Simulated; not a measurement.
# SiGeH₄ (triplet): one geometry, many settings at distance Ge1–H5 along a hydrogen transfer = 1.534 Å

What do other methods and options give for SiGeH₄ (triplet) at this geometry, and how long do they take?

Program: an electronic-structure code, Gaussian basis. Level of theory: the settings change from run to run. These are calculated values, not measurements.

15 further runs of the same task are left out: 13 that didn't finish, 2 set aside as unsound or not needed.

## Step 1: What is computed

The geometry derives from fragments relaxed apart (PBE0/def2-TZVP) and kept rigid, so it is no stationary point. A hydrogen atom is moved between rigid fragments. No spin-orbit coupling is included. The filled d shell of Ge may be among the frozen orbitals whatever the setting's name suggests; the logs give the count.

6 atoms, charge 0, spin multiplicity 3.

Atoms are counted from 1 here; the program's logs count them from 0.

Bond lengths: Ge1–H2 1.534 Å, Ge1–H3 1.534 Å, Ge1–H4 1.534 Å, Ge1–H5 1.534 Å. Angles: H2–Ge1–H3 109.5°, H2–Ge1–H4 109.5°, H2–Ge1–H5 109.5°, H3–Ge1–H4 109.5°, H3–Ge1–H5 109.5°, H4–Ge1–H5 109.5°.

## Step 2: HF/cc-pVDZ

Contents of in.yaml:

```yaml
crystal:
  periodic: [false, false, false]
  atoms:
    - {symbol: Ge, position_ang: [-1.011544, 0.000000, 0.000000]}
    - {symbol: H, position_ang: [-1.522994, 1.446599, 0.000000]}
    - {symbol: H, position_ang: [-1.522994, -0.723300, 1.252792]}
    - {symbol: H, position_ang: [-1.522994, -0.723299, -1.252792]}
    - {symbol: H, position_ang: [0.522806, 0.000000, 0.000000]}
    - {symbol: Si, position_ang: [2.761456, 0.000000, 0.000000]}
basis:
  gaussian: {orbitals: cc-pVDZ}
magnetization: {spin_polarized: true, initial_magnetization: 2}
hamiltonian: {xc: hf}
output: {forces: true, orbitals: {seedname: orbitals}}
```

On the command line:

```
> dft run in.yaml --threads 1 --pin off --events-out ev --progress --plain --max-ram 2393MiB
```

The program printed:

```text
Functional definition: HF
  name "HF"
  cite "Fock, Z. Phys. 61, 126 (1930) doi:10.1007/BF01340294"
  parent pbe
  exchange = exact_x
  correlation = 0
682 factors; integrals over basis functions are off by at most 1.3e-3 eV
mean field evaluation 1: about -64394.6150 eV, gradient 8.2e0 eV
mean field evaluation 2: about -64394.6181 eV, gradient 8.2e0 eV
mean field evaluation 4: about -64395.5392 eV, gradient 6.7e-1 eV
mean field evaluation 8: about -64395.5472 eV, gradient 6.1e-3 eV
mean field evaluation 16: about -64395.3708 eV, gradient 5.5e-1 eV
mean field evaluation 32: about -64395.5389 eV, gradient 2.1e-1 eV
mean field -64395.54720737 eV, -2366.4927110013 hartree, gradient 1.0e-5 eV, S^2 2.017401; 2 other end points of the search recorded, 0 dependent functions left out
the calculation of the forces begins
reference -64395.54720737 eV, -2366.4927110013 hartree; 26, 24 occupied and 39, 41 virtual orbitals, 682 factors
Total energy: -64395.54720737 eV, -2366.4927110013 hartree
Atom 0 at    -1.011544     0.000000     0.000000 Å, force    -0.560046    -0.000006     0.000000 eV/Å
Atom 1 at    -1.522994     1.446599     0.000000 Å, force     0.111455    -0.008723     0.000000 eV/Å
Atom 2 at    -1.522994    -0.723300     1.252792 Å, force     0.111458     0.004364    -0.007561 eV/Å
Atom 3 at    -1.522994    -0.723299    -1.252792 Å, force     0.111458     0.004364     0.007561 eV/Å
Atom 4 at     0.522806     0.000000     0.000000 Å, force     0.083550     0.000000    -0.000000 eV/Å
Atom 5 at     2.761456     0.000000     0.000000 Å, force     0.142126    -0.000001     0.000000 eV/Å
Dipole moment:    -0.274800    -0.000000    -0.000000 e Å
```

Run time: 4.4 s. Hardware: 1 thread of Intel Xeon Platinum 8259CL at 2.50GHz, shared host.

From the report: ⟨S²⟩ of the determinant 2.017 (pure triplet: 2.00).

## Step 3: HF/STO-3G

in.yaml: that of step 2 with these lines changed.

```diff
@@ -10,5 +10,6 @@
 basis:
-  gaussian: {orbitals: cc-pVDZ}
-magnetization: {spin_polarized: true, initial_magnetization: 2}
+  gaussian: {orbitals: STO-3G}
+magnetization: {spin_polarized: false, initial_magnetization: 2}
 hamiltonian: {xc: hf}
-output: {forces: true, orbitals: {seedname: orbitals}}
+scf: {lower_state_search: full}
+output: {orbitals: {seedname: orbitals}}
```

The command is unchanged.

The program printed:

```text
Functional definition: HF
  name "HF"
  cite "Fock, Z. Phys. 61, 126 (1930) doi:10.1007/BF01340294"
  parent pbe
  exchange = exact_x
  correlation = 0
324 factors; integrals over basis functions are off by at most 2.3e-5 eV
mean field evaluation 1: about -63661.4698 eV, gradient 6.3e0 eV
mean field evaluation 2: about -63661.4813 eV, gradient 6.3e0 eV
mean field evaluation 4: about -63661.8767 eV, gradient 2.7e-1 eV
mean field evaluation 8: about -63661.8769 eV, gradient 1.4e-5 eV
mean field evaluation 16: about -63662.0938 eV, gradient 2.5e-2 eV
mean field evaluation 32: about -63662.0717 eV, gradient 4.8e-1 eV
mean field evaluation 64: about -63596.8277 eV, gradient 3.2e1 eV
mean field evaluation 96: about -63661.8649 eV, gradient 3.1e-1 eV
mean field evaluation 128: about -63661.8769 eV, gradient 4.2e-5 eV
mean field -63662.09384902 eV, -2339.5387972343 hartree, gradient 1.2e-5 eV, S^2 2.000000; 9 other end points of the search recorded, 0 dependent functions left out
reference -63662.09384902 eV, -2339.5387972343 hartree; 26, 24 occupied and 5, 7 virtual orbitals, 324 factors
Total energy: -63662.09384902 eV, -2339.5387972343 hartree
```

Run time: 1.4 s. Hardware: 1 thread of Intel Xeon Platinum 8259CL at 2.50GHz, shared host.

## Step 4: BCCD(T) on ROHF/6-31G

in.yaml: that of step 3 with these lines changed.

```diff
@@ -10,6 +10,4 @@
 basis:
-  gaussian: {orbitals: STO-3G}
+  gaussian: {orbitals: 6-31G}
 magnetization: {spin_polarized: false, initial_magnetization: 2}
-hamiltonian: {xc: hf}
-scf: {lower_state_search: full}
-output: {orbitals: {seedname: orbitals}}
+correlation: {method: bccd_t, electrons: outside_noble_gas}
```

Launched as before.

The program printed (excerpt; [...] marks lines left out):

```text
Functional definition: HF
  name "HF"
  cite "Fock, Z. Phys. 61, 126 (1930) doi:10.1007/BF01340294"
  parent pbe
[...]
518 factors; integrals over basis functions are off by at most 4.4e-4 eV
[...]
mean field -64386.02980890 eV, -2366.1429530585 hartree, gradient 1.5e-6 eV, S^2 2.000000; 6 other end points of the search recorded, 0 dependent functions left out
[...]
determinant -64386.02980890 eV, -2366.1429530585 hartree, with singles and doubles -64389.06010973 eV, -2366.2543145601 hartree
determinant -64385.46133684 eV, -2366.1220620956 hartree, with singles and doubles -64388.53457607 eV, -2366.2350015544 hartree
determinant -64386.02980890 eV, -2366.1429530585 hartree, with singles and doubles -64389.07020937 eV, -2366.2546857150 hartree
determinant -64385.46133684 eV, -2366.1220620956 hartree, with singles and doubles -64388.54344020 eV, -2366.2353273049 hartree
19 core orbitals not correlated: weight in the atoms' cores, before any rotation towards them, 0.998 or more for the frozen orbitals, at most 0.001 for the correlated occupied ones
reference -64386.02980890 eV, -2366.1429530585 hartree; 7, 5 occupied and 24, 26 virtual orbitals, 518 factors
second order -2.15740288 eV of doubles, -0.01734376 eV of singles
cycle   1  -3.03995690 eV  change    4.4e-4 eV  update   1.9e-3
[...]
cycle   6  -3.03917113 eV  change   -3.5e-6 eV  update   9.8e-6
perturbative correction -0.03908451 eV, -0.0014363292 hartree
Total energy: -64389.10806454 eV, -2366.2560768668 hartree
```

It took 8.5 s on 1 thread of Intel Xeon Platinum 8259CL at 2.50GHz, shared host.

From the report: correlation -3.0783 eV; largest double amplitude 0.07.

## Step 5: MP2 on ROHF/cc-pVDZ

in.yaml: that of step 4 with these lines changed.

```diff
@@ -10,4 +10,4 @@
 basis:
-  gaussian: {orbitals: 6-31G}
+  gaussian: {orbitals: cc-pVDZ}
 magnetization: {spin_polarized: false, initial_magnetization: 2}
-correlation: {method: bccd_t, electrons: outside_noble_gas}
+correlation: {method: mp2, electrons: outside_noble_gas}
```

Launched as before.

The program printed (excerpt; [...] marks lines left out):

```text
Functional definition: HF
  name "HF"
  cite "Fock, Z. Phys. 61, 126 (1930) doi:10.1007/BF01340294"
  parent pbe
[...]
682 factors; integrals over basis functions are off by at most 1.3e-3 eV
[...]
mean field -64395.43776917 eV, -2366.4886892217 hartree, gradient 1.1e-6 eV, S^2 2.000000; 8 other end points of the search recorded, 0 dependent functions left out
[...]
19 core orbitals not correlated: weight in the atoms' cores, before any rotation towards them, 0.999 or more for the frozen orbitals, at most 0.000 for the correlated occupied ones
reference -64395.43776917 eV, -2366.4886892217 hartree; 7, 5 occupied and 39, 41 virtual orbitals, 682 factors
second order -4.44573682 eV of doubles, -0.06358447 eV of singles
Total energy: -64399.94709047 eV, -2366.6544037227 hartree
```

Wall time 11 s (1 thread of Intel Xeon Platinum 8259CL at 2.50GHz, shared host).

## Step 6: CCSD(T) on UHF/STO-3G

in.yaml: that of step 5 with these lines changed.

```diff
@@ -10,4 +10,5 @@
 basis:
-  gaussian: {orbitals: cc-pVDZ}
-magnetization: {spin_polarized: false, initial_magnetization: 2}
-correlation: {method: mp2, electrons: outside_noble_gas}
+  gaussian: {orbitals: STO-3G}
+magnetization: {spin_polarized: true, initial_magnetization: 2}
+correlation: {method: ccsd_t, electrons: outside_noble_gas}
+scf: {omitted_lower_state_checks: [cluster_reference]}
```

Launched as before.

The program printed (excerpt; [...] marks lines left out):

```text
Functional definition: HF
  name "HF"
  cite "Fock, Z. Phys. 61, 126 (1930) doi:10.1007/BF01340294"
  parent pbe
[...]
324 factors; integrals over basis functions are off by at most 2.3e-5 eV
[...]
mean field -63662.10370553 eV, -2339.5391594545 hartree, gradient 1.7e-6 eV, S^2 2.001066; 7 other end points of the search recorded, 0 dependent functions left out
19 core orbitals not correlated, not the lowest: weight in the atoms' cores, before any rotation towards them, 0.922 or more for the frozen orbitals, at most 0.034 for the correlated occupied ones
reference -63662.10370553 eV, -2339.5391594545 hartree; 7, 5 occupied and 5, 7 virtual orbitals, 324 factors
second order -1.36494204 eV of doubles, -0.00000000 eV of singles
cycle   1  -1.83324852 eV  change   -4.7e-1 eV  update   6.1e-2
[...]
cycle   8  -2.11503217 eV  change   -1.2e-5 eV  update   1.5e-5
perturbative correction -0.01088207 eV, -0.0003999085 hartree
Total energy: -63664.22961977 eV, -2339.6172853617 hartree
Checks for a lower state left out: cluster_reference
```

Run time: 1.9 s. Hardware: 1 thread of Intel Xeon Platinum 8259CL at 2.50GHz, shared host.

From the report: ⟨S²⟩ of the determinant 2.001 (pure triplet: 2.00); correlation -2.1259 eV; T1 0.003; largest double amplitude 0.09.

## Step 7: BCCD(T) on UHF/6-31G*

in.yaml: that of step 6 with these lines changed.

```diff
@@ -10,5 +10,4 @@
 basis:
-  gaussian: {orbitals: STO-3G}
+  gaussian: {orbitals: "6-31G*"}
 magnetization: {spin_polarized: true, initial_magnetization: 2}
-correlation: {method: ccsd_t, electrons: outside_noble_gas}
-scf: {omitted_lower_state_checks: [cluster_reference]}
+correlation: {method: bccd_t, electrons: outside_noble_gas}
```

The command is unchanged.

The program printed (excerpt; [...] marks lines left out):

```text
Functional definition: HF
  name "HF"
  cite "Fock, Z. Phys. 61, 126 (1930) doi:10.1007/BF01340294"
  parent pbe
[...]
603 factors; integrals over basis functions are off by at most 3.6e-4 eV
[...]
mean field -64387.91298195 eV, -2366.2121583918 hartree, gradient 2.5e-6 eV, S^2 2.012526; 10 other end points of the search recorded, 0 dependent functions left out
determinant -64387.91298195 eV, -2366.2121583918 hartree, with singles and doubles -64392.47278810 eV, -2366.3797281770 hartree
determinant -64387.34352677 eV, -2366.1912312998 hartree, with singles and doubles -64391.99226595 eV, -2366.3620693136 hartree
determinant -64387.91298195 eV, -2366.2121583918 hartree, with singles and doubles -64392.48490950 eV, -2366.3801736303 hartree
determinant -64387.34352677 eV, -2366.1912312998 hartree, with singles and doubles -64392.00462649 eV, -2366.3625235551 hartree
19 core orbitals not correlated: weight in the atoms' cores, before any rotation towards them, 1.000 or more for the frozen orbitals, at most 0.000 for the correlated occupied ones
reference -64387.91298195 eV, -2366.2121583918 hartree; 7, 5 occupied and 36, 38 virtual orbitals, 603 factors
second order -3.45571287 eV of doubles, -0.00000000 eV of singles
cycle   1  -4.56880575 eV  change    3.1e-3 eV  update   3.7e-3
[...]
cycle   8  -4.56720080 eV  change   -8.1e-6 eV  update   1.0e-5
perturbative correction -0.09657937 eV, -0.0035492263 hartree
Total energy: -64392.57676212 eV, -2366.3835491518 hartree
```

It took 14 s on 1 thread of Intel Xeon Platinum 8259CL at 2.50GHz, shared host.

From the report: ⟨S²⟩ of the determinant 2.013 (pure triplet: 2.00); correlation -4.6638 eV; largest double amplitude 0.07.

## Step 8: CCSD(T) on UHF/cc-pVDZ

in.yaml: that of step 7 with these lines changed.

```diff
@@ -10,4 +10,5 @@
 basis:
-  gaussian: {orbitals: "6-31G*"}
+  gaussian: {orbitals: cc-pVDZ}
 magnetization: {spin_polarized: true, initial_magnetization: 2}
-correlation: {method: bccd_t, electrons: outside_noble_gas}
+correlation: {method: ccsd_t, electrons: outside_noble_gas}
+accuracy: high
```

The command is unchanged.

The program printed (excerpt; [...] marks lines left out):

```text
Functional definition: HF
  name "HF"
  cite "Fock, Z. Phys. 61, 126 (1930) doi:10.1007/BF01340294"
  parent pbe
[...]
1409 factors; integrals over basis functions are off by at most 4.4e-9 eV
[...]
mean field -64395.54734840 eV, -2366.4927161839 hartree, gradient 3.1e-8 eV, S^2 2.017402; 7 other end points of the search recorded, 0 dependent functions left out
determinant -64395.54734840 eV, -2366.4927161839 hartree, with singles and doubles -64401.25037117 eV, -2366.7022984050 hartree
determinant -64394.99657044 eV, -2366.4724754673 hartree, with singles and doubles -64400.76738860 eV, -2366.6845491233 hartree
determinant -64395.54734840 eV, -2366.4927161839 hartree, with singles and doubles -64401.25045253 eV, -2366.7023013950 hartree
determinant -64394.99657044 eV, -2366.4724754673 hartree, with singles and doubles -64400.76720679 eV, -2366.6845424417 hartree
19 core orbitals not correlated: weight in the atoms' cores, before any rotation towards them, 0.999 or more for the frozen orbitals, at most 0.000 for the correlated occupied ones
reference -64395.54734840 eV, -2366.4927161839 hartree; 7, 5 occupied and 39, 41 virtual orbitals, 1409 factors
second order -4.40193854 eV of doubles, -0.00000000 eV of singles
cycle   1  -5.70310405 eV  change    8.1e-8 eV  update   2.9e-6
[...]
cycle  16  -5.70310317 eV  change  -1.3e-11 eV  update   1.4e-9
perturbative correction -0.10892781 eV, -0.0040030234 hartree
Total energy: -64401.35937938 eV, -2366.7063043831 hartree
```

It took 22 s on 1 thread of Intel Xeon Platinum 8259CL at 2.50GHz, shared host; peak memory 0.28 GiB.

From the report: ⟨S²⟩ of the determinant 2.017 (pure triplet: 2.00); correlation -5.8120 eV; T1 0.012; largest double amplitude 0.07.

## Step 9: BCCD on ROHF/cc-pVDZ

in.yaml: that of step 8 with these lines changed.

```diff
@@ -11,4 +11,5 @@
   gaussian: {orbitals: cc-pVDZ}
-magnetization: {spin_polarized: true, initial_magnetization: 2}
-correlation: {method: ccsd_t, electrons: outside_noble_gas}
+magnetization: {spin_polarized: false, initial_magnetization: 2}
+correlation: {method: bccd, electrons: outside_noble_gas, diis_vectors: 12}
 accuracy: high
+output: {forces: true}
```

The command is unchanged.

The program printed (excerpt; [...] marks lines left out):

```text
Functional definition: HF
  name "HF"
  cite "Fock, Z. Phys. 61, 126 (1930) doi:10.1007/BF01340294"
  parent pbe
[...]
1409 factors; integrals over basis functions are off by at most 4.4e-9 eV
[...]
mean field -64395.43790909 eV, -2366.4886943636 hartree, gradient 1.4e-8 eV, S^2 2.000000; 7 other end points of the search recorded, 0 dependent functions left out
[...]
determinant -64395.43790909 eV, -2366.4886943636 hartree, with singles and doubles -64401.24745490 eV, -2366.7021912341 hartree
determinant -64394.88791662 eV, -2366.4684825130 hartree, with singles and doubles -64400.76358737 eV, -2366.6844094304 hartree
determinant -64395.43790909 eV, -2366.4886943636 hartree, with singles and doubles -64401.24723705 eV, -2366.7021832283 hartree
determinant -64394.88791662 eV, -2366.4684825130 hartree, with singles and doubles -64400.76335195 eV, -2366.6844007789 hartree
[...]
reference -64395.43790909 eV, -2366.4886943636 hartree; 7, 5 occupied and 39, 41 virtual orbitals, 1409 factors
second order -4.44578521 eV of doubles, -0.06358468 eV of singles
cycle   1  -5.80973111 eV  change   -4.0e-4 eV  update   2.1e-3
[...]
cycle  19  -5.80800988 eV  change  -8.0e-11 eV  update  9.1e-10
[...]
Total energy: -64401.24591897 eV, -2366.7021347898 hartree
Atom 0 at    -1.011544     0.000000     0.000000 Å, force    -0.491816    -0.000006     0.000000 eV/Å
Atom 1 at    -1.522994     1.446599     0.000000 Å, force     0.054473     0.119696    -0.000000 eV/Å
Atom 2 at    -1.522994    -0.723300     1.252792 Å, force     0.054475    -0.059845     0.103653 eV/Å
Atom 3 at    -1.522994    -0.723299    -1.252792 Å, force     0.054475    -0.059845    -0.103653 eV/Å
Atom 4 at     0.522806     0.000000     0.000000 Å, force     0.327179    -0.000000     0.000000 eV/Å
Atom 5 at     2.761456     0.000000     0.000000 Å, force     0.001214     0.000000    -0.000000 eV/Å
Dipole moment:    -0.260484     0.000000    -0.000000 e Å
```

Run time: 39 s. Hardware: 1 thread of Intel Xeon Platinum 8259CL at 2.50GHz, shared host; peak memory 0.51 GiB.

From the report: correlation -5.8080 eV; largest double amplitude 0.07.

## Step 10: All runs side by side

Where basis and cores are those of an earlier UCCSDT(Q)/cc-pVDZ run (-64401.3912 eV), and the state is the same kind, the miss against it is given.

| level | correlated | functions | energy (eV) | from UCCSDT(Q) (meV) | time |
| --- | --- | --- | --- | --- | --- |
| HF/cc-pVDZ |  | 65 | -64395.5472 | 5844.0 | 4.4 s |
| HF/STO-3G |  | 31 | -63662.0938 |  | 1.4 s |
| BCCD(T) on ROHF/6-31G | outside noble gas | 50 | -64389.1081 |  | 8.5 s |
| MP2 on ROHF/cc-pVDZ | outside noble gas | 65 | -64399.9471 | 1444.2 | 11 s |
| CCSD(T) on UHF/STO-3G | outside noble gas | 31 | -63664.2296 |  | 1.9 s |
| BCCD(T) on UHF/6-31G* | outside noble gas | 62 | -64392.5768 |  | 14 s |
| CCSD(T) on UHF/cc-pVDZ | outside noble gas | 65 | -64401.3594 | 31.9 | 22 s |
| BCCD on ROHF/cc-pVDZ | outside noble gas | 65 | -64401.2459 | 145.3 | 39 s |

## Step 11: Results

```
quantity                       value
    runs                           8
quickest            HF/STO-3G, 1.4 s
 slowest  BCCD on ROHF/cc-pVDZ, 39 s
```

**Reading.** Total energies in different bases, with other cores or another treatment of relativity can't be set against each other. BCCD on ROHF/cc-pVDZ took 28 times as long as HF/STO-3G; the jobs differ in more than the method. Among the correlated runs with a miss given, it spans +32 to +1444 meV. Hartree-Fock, CASSCF and CASCI lack dynamic correlation by design.
